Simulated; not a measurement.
# Cd2SnO3: further runs on a relaxed guess, part 4 of 4

This session takes a relaxed cell of Cd2SnO3 and sets out to see whether it has a gap, which orbitals make up the states near it and how charge is shared, tighten the relaxation and test it by its phonons.

DFT PBE, scalar-relativistic, plane waves, PAW. The steps go on from the part before.

## 6. Force constants and dispersion

Input file input.yaml:

```yaml
crystal:
  lattice:
    - [3.2965850537, 0.0, 0.0]
    - [0.0, 3.2965850537, 0.0]
    - [0.0, 0.0, 8.3470220258]
  atoms:
    - { symbol: Cd, position: [0.0, 0.0, 0.9056927236] }
    - { symbol: Cd, position: [0.5, 0.5, 0.5717885966] }
    - { symbol: Sn, position: [0.5, 0.5, 0.2228669945] }
    - { symbol: O, position: [0.0, 0.0, 0.6408142223] }
    - { symbol: O, position: [0.0, 0.0, 0.1864768126] }
    - { symbol: O, position: [0.5, 0.5, 0.9723606606] }
basis:
  ecutwfc: 420
kpoints:
  mp_grid: { grid: [12, 12, 6] }
hamiltonian:
  xc: pbe
scf:
  occupations: { method: fermi_dirac, width: 0.15 }
output:
  eigenvalues: true
phonons:
  method: dfpt
  eigenvectors: true
  qmesh: [2, 2, 1]
  temperatures: { t_max: 1000, t_step: 100 }
  qpath:
    path:
      - [[0.0, 0.0, 0.0], [0.0, 0.5, 0.0], [0.5, 0.5, 0.0], [0.0, 0.0, 0.0], [0.0, 0.0, 0.5], [0.0, 0.5, 0.5], [0.5, 0.5, 0.5], [0.0, 0.0, 0.5]]
      - [[0.0, 0.5, 0.0], [0.0, 0.5, 0.5]]
      - [[0.5, 0.5, 0.0], [0.5, 0.5, 0.5]]
    npoints: 8
```

Started as:

```
$ dft run input.yaml --threads 1 --pin off --max-ram 2560MiB --backend cpu --events-out ev --progress --plain --runs-dir out
```

The program printed:

```text
Warning: RAYON_NUM_THREADS=1 ignored (pool sized by the plan → 1); use --threads N
band count auto-derived: 45 (N_el = 72.0; filled up to band 36; 44 by the electrons, moments and atoms)
Engine: dft, x86_64-unknown-linux-gnu
Pseudopotentials: kind: paw
Pseudopotential: Cd, paw, valence charge 20, recommended cutoff 420 eV (normal), Cd.paw
Pseudopotential: Sn, paw, valence charge 14, recommended cutoff 420 eV (normal), Sn.paw
Pseudopotential: O, paw, valence charge 6, recommended cutoff 420 eV (normal), O.paw
Functional definition: PBE
  parameter kappa = 0.804
  parameter beta = 0.06672455060314922
  exchange = pbe_x(kappa = kappa, mu = beta*pi^2/3)
  correlation = pbe_c(beta = beta)
Crystal: 6 atoms, lattice volume = 90.711 Å³
Basis set: ecut = 420 eV, 1771 PW (Γ), exchange–correlation on 48×48×120 points (8 copies of the dense FFT grid, shifted against one another)
Bands: 45, of which v1, the nominal top of the filled ones, is band 36 counted from 1 (35 counted from 0)
Symmetry: 8 space group operations
k-points: 112 of 864 (time reversal used)
Non-local potential: Cd, projectors of the file, l = 0: 3, l = 1: 2, l = 2: 2, l = 3: 1
Non-local potential: Sn, projectors of the file, l = 0: 2, l = 1: 2, l = 2: 2, l = 3: 2
Non-local potential: O, projectors of the file, l = 0: 2, l = 1: 2, l = 2: 1
PAW form: soft (Blöchl's): semilocal exchange-correlation on the pseudo side does not see the compensation charge
PAW one-centre angular grid: Cd, 590 points (default); XC on 64 Gauss nodes
PAW one-centre angular grid: Sn, 590 points (default); XC on 64 Gauss nodes
PAW one-centre angular grid: O, 110 points (default); XC on 64 Gauss nodes
Initial density: superposition of atomic densities (neutral atoms: chi_scale 0, normalization atom), corrected by the library's trained network
Initial wavefunctions: pseudopotential atomic-orbital guess
Functional: x = pbe(κ = 0.804, μ = 0.2195149727645171), c = pbe(β = 0.06672455060314922)
SCF iter   1: F=—  HF=-24234.157347 eV  |F-HF|=—  |Δ(HF+E_count)|=         —  Δρ=4.00e-3  dr2=2.79e-2  ethr=1.77e-3  ⟨swp⟩=6.8  Hψ=19255  notcnv=0  defer=32
preconditioner: auto → LDOS  [metal: Δε(μ)=0.247 eV  Ē_g=15.667 eV  σ=0.150 eV  W_gap=0.38  n_scr=26 (ndim 8)  ℏωp=29.2 eV  f_vac=0.029  D(μ)=0.43/eV (n_scr^D=2)  β→1.0]
SCF iter   2: F=—  HF=-24234.159922 eV  |F-HF|=—  |Δ(HF+E_count)|=   2.57e-3  Δρ=3.58e-3  dr2=3.48e-2  ethr=3.88e-5  ⟨swp⟩=2.1  Hψ=8280  notcnv=0  defer=77
SCF iter   3: F=—  HF=-24234.151900 eV  |F-HF|=—  |Δ(HF+E_count)|=   8.02e-3  Δρ=1.35e-3  dr2=2.12e-3  ethr=3.88e-5  ⟨swp⟩=2.0  Hψ=7088  notcnv=0  defer=77
SCF iter   4: F=—  HF=-24234.151425 eV  |F-HF|=—  |Δ(HF+E_count)|=   4.75e-4  Δρ=3.59e-4  dr2=1.16e-4  ethr=2.94e-6  ⟨swp⟩=2.0  Hψ=7488  notcnv=0  defer=69
SCF iter   5: F=—  HF=-24234.151418 eV  |F-HF|=—  |Δ(HF+E_count)|=   7.39e-6  Δρ=6.11e-5  dr2=2.68e-6  ethr=1.61e-7  ⟨swp⟩=2.0  Hψ=7244  notcnv=0  defer=65
SCF iter   6: F=—  HF=-24234.151423 eV  |F-HF|=—  |Δ(HF+E_count)|=   5.40e-6  Δρ=1.73e-5  dr2=2.10e-7  ethr=3.72e-9  ⟨swp⟩=2.0  Hψ=7459  notcnv=0  defer=47
SCF iter   7: F=—  HF=-24234.151423 eV  |F-HF|=—  |Δ(HF+E_count)|=   1.21e-7  Δρ=6.83e-6  dr2=4.29e-8  ethr=2.91e-10  ⟨swp⟩=2.1  Hψ=7452  notcnv=0  defer=47
SCF iter   8: F=—  HF=-24234.151423 eV  |F-HF|=—  |Δ(HF+E_count)|=   1.04e-8  Δρ=2.09e-6  dr2=3.15e-9  ethr=5.97e-11  ⟨swp⟩=2.0  Hψ=7109  notcnv=0  defer=47
SCF iter   9: F=—  HF=-24234.151423 eV  |F-HF|=—  |Δ(HF+E_count)|=   1.24e-9  Δρ=4.75e-7  dr2=1.90e-10  ethr=4.37e-12  ⟨swp⟩=2.0  Hψ=7117  notcnv=0  defer=47
SCF iter  10: F=—  HF=-24234.151423 eV  |F-HF|=—  |Δ(HF+E_count)|=  1.96e-10  Δρ=2.07e-7  dr2=2.22e-11  ethr=1.00e-12  ⟨swp⟩=2.1  Hψ=5980  notcnv=0  defer=47
SCF iter  11: F=-24234.151423 eV  HF=-24234.151423 eV  |F-HF|=0.00e0  |Δ(HF+E_count)|=  2.91e-11  Δρ=4.92e-8  dr2=1.06e-12  ethr=1.00e-12  ⟨swp⟩=10.7  Hψ=24426  notcnv=0
SCF 1 converged in 11 iterations: F = -24234.151423 eV  dr2 = 1.06e-12
phonons: the bands overlap, so this run is a metal and interpolates without the dipole-dipole term. If the crystal is really an insulator or semiconductor, its LO-TO splitting is missing
NSCF: frozen V_eff on 112 k-points
NSCF: frozen V_eff on 196 k-points
DFPT response loops at q = (0, 0, 0) (fractional): preconditioner auto → Kerker (q_TF=auto, 2.625 Å⁻¹) (partly filled bands, converged f_vac=0.030); β = 1.00, the filter's whole step (`scf.mixing.beta` (0.50) is not read by the response loops under this deck's `scf.mixing.preconditioner`; to damp them name `kerker` or `kerker_dos`, under which they read `scf.mixing.beta`, and type it under 1.00, their step now; both keys bind the ground state too); Broyden in place of MSR1
NSCF: frozen V_eff on 392 k-points
DFPT response loops at q = (0, -0.5, 0) (fractional): mixed as the last ones told, above
phonons.qmesh, q = [0.0000, -0.5000, 0.0000]: its response loops start from zero, take more passes and end by a threshold: the memory limit or budget leaves too little room for the subspace of the ground state's own states beside the solves, or none could be made (phonons.method)
```

It took 55 min on 1 thread of Intel Xeon at 2.70GHz, shared host.

The run hit its time limit, so its numbers aren't used.

## 7. Zone-centre modes

Changes to input.yaml since step 6:

```diff
@@ -25,9 +25 @@
   eigenvectors: true
-  qmesh: [2, 2, 1]
-  temperatures: { t_max: 1000, t_step: 100 }
-  qpath:
-    path:
-      - [[0.0, 0.0, 0.0], [0.0, 0.5, 0.0], [0.5, 0.5, 0.0], [0.0, 0.0, 0.0], [0.0, 0.0, 0.5], [0.0, 0.5, 0.5], [0.5, 0.5, 0.5], [0.0, 0.0, 0.5]]
-      - [[0.0, 0.5, 0.0], [0.0, 0.5, 0.5]]
-      - [[0.5, 0.5, 0.0], [0.5, 0.5, 0.5]]
-    npoints: 8
```

Started as:

```
$ dft run input.yaml --threads 1 --pin off --max-ram 2560MiB --backend cpu --events-out ev --progress --plain --runs-dir out
```

The program printed:

```text
Warning: RAYON_NUM_THREADS=1 ignored (pool sized by the plan → 1); use --threads N
band count auto-derived: 45 (N_el = 72.0; filled up to band 36; 44 by the electrons, moments and atoms)
zone centre: on kpoints.mp_grid the ground state, and the responses unless they are solved on pairs of k-points, stand on 196 of the mesh's 864 k-points, reduced under 4 symmetry operations, with k and −k counted as one. Each operation leaves every solved displacement unchanged or reverses it
[... 10 set-up lines as earlier in the session ...]
Crystal: 6 atoms, lattice volume = 90.711 Å³
Basis set: ecut = 420 eV, 1771 PW (Γ), exchange–correlation on 48×48×120 points (8 copies of the dense FFT grid, shifted against one another)
Bands: 45, of which v1, the nominal top of the filled ones, is band 36 counted from 1 (35 counted from 0)
[... 1 set-up line as earlier in the session ...]
k-points: 196 of 864 (irreducible under 4 space group operations, time reversal used)
[... 10 set-up lines as earlier in the session ...]
SCF iter   1: F=—  HF=-24234.157346 eV  |F-HF|=—  |Δ(HF+E_count)|=         —  Δρ=4.00e-3  dr2=2.79e-2  ethr=1.77e-3  ⟨swp⟩=6.8  Hψ=33689  notcnv=0  defer=54
preconditioner: auto → LDOS  [metal: Δε(μ)=0.247 eV  Ē_g=15.667 eV  σ=0.150 eV  W_gap=0.38  n_scr=26 (ndim 8)  ℏωp=29.2 eV  f_vac=0.029  D(μ)=0.43/eV (n_scr^D=2)  β→1.0]
SCF iter   2: F=—  HF=-24234.159926 eV  |F-HF|=—  |Δ(HF+E_count)|=   2.58e-3  Δρ=3.58e-3  dr2=3.48e-2  ethr=3.88e-5  ⟨swp⟩=2.1  Hψ=14506  notcnv=0  defer=136
SCF iter   3: F=—  HF=-24234.151912 eV  |F-HF|=—  |Δ(HF+E_count)|=   8.01e-3  Δρ=1.35e-3  dr2=2.11e-3  ethr=3.88e-5  ⟨swp⟩=2.0  Hψ=12392  notcnv=0  defer=136
SCF iter   4: F=—  HF=-24234.151436 eV  |F-HF|=—  |Δ(HF+E_count)|=   4.77e-4  Δρ=3.59e-4  dr2=1.16e-4  ethr=2.94e-6  ⟨swp⟩=2.0  Hψ=13001  notcnv=0  defer=122
SCF iter   5: F=—  HF=-24234.151430 eV  |F-HF|=—  |Δ(HF+E_count)|=   6.03e-6  Δρ=6.11e-5  dr2=2.68e-6  ethr=1.61e-7  ⟨swp⟩=2.0  Hψ=12687  notcnv=0  defer=114
SCF iter   6: F=—  HF=-24234.151423 eV  |F-HF|=—  |Δ(HF+E_count)|=   6.56e-6  Δρ=1.73e-5  dr2=2.09e-7  ethr=3.73e-9  ⟨swp⟩=2.0  Hψ=13079  notcnv=0  defer=78
SCF iter   7: F=—  HF=-24234.151423 eV  |F-HF|=—  |Δ(HF+E_count)|=   1.21e-7  Δρ=6.82e-6  dr2=4.29e-8  ethr=2.91e-10  ⟨swp⟩=2.1  Hψ=13118  notcnv=0  defer=78
SCF iter   8: F=—  HF=-24234.151423 eV  |F-HF|=—  |Δ(HF+E_count)|=   1.05e-8  Δρ=2.09e-6  dr2=3.16e-9  ethr=5.95e-11  ⟨swp⟩=2.0  Hψ=12415  notcnv=0  defer=78
SCF iter   9: F=—  HF=-24234.151423 eV  |F-HF|=—  |Δ(HF+E_count)|=   1.23e-9  Δρ=4.75e-7  dr2=1.90e-10  ethr=4.39e-12  ⟨swp⟩=2.0  Hψ=12423  notcnv=0  defer=78
SCF iter  10: F=—  HF=-24234.151423 eV  |F-HF|=—  |Δ(HF+E_count)|=  1.93e-10  Δρ=2.07e-7  dr2=2.21e-11  ethr=1.00e-12  ⟨swp⟩=2.1  Hψ=10459  notcnv=0  defer=78
SCF iter  11: F=-24234.151423 eV  HF=-24234.151423 eV  |F-HF|=3.64e-12  |Δ(HF+E_count)|=  3.27e-11  Δρ=4.93e-8  dr2=1.07e-12  ethr=1.00e-12  ⟨swp⟩=10.6  Hψ=42612  notcnv=0
SCF 1 converged in 11 iterations: F = -24234.151423 eV  dr2 = 1.07e-12
DFPT response loops at Γ: preconditioner auto → Kerker (q_TF=auto, 2.625 Å⁻¹) (partly filled bands, converged f_vac=0.030); β = 1.00, the filter's whole step (`scf.mixing.beta` (0.50) is not read by the response loops under this deck's `scf.mixing.preconditioner`; to damp them name `kerker` or `kerker_dos`, under which they read `scf.mixing.beta`, and type it under 1.00, their step now; both keys bind the ground state too); Broyden in place of MSR1
the response loops of the zone centre start from zero, take more passes and end by a threshold: the memory limit or budget leaves too little room for the subspace of the ground state's own states beside the solves, or none could be made (phonons.method)
```

Wall time 18 min (1 thread of Intel Xeon at 2.70GHz, shared host).

Time ran out before the run ended; nothing from it is used below.

## 8. Outcome

The summary covers parts 1 to 4.

| quantity | value |
| --- | --- |
| gap | none (metal) |
| states at the Fermi level | 0.06 per eV per cell |
| Bader charges | Cd +0.95 to +1.18, Sn +1.44, O -1.26 to -1.13 e |

Bands cross the Fermi level: a metal at this level of theory. Of the projected weight within 0.25 eV of the Fermi level, the largest part is O 2p (60 %) and Sn 5p (16 %). Charge transfer between the atoms is strong (Bader charges up to 1.4 e).
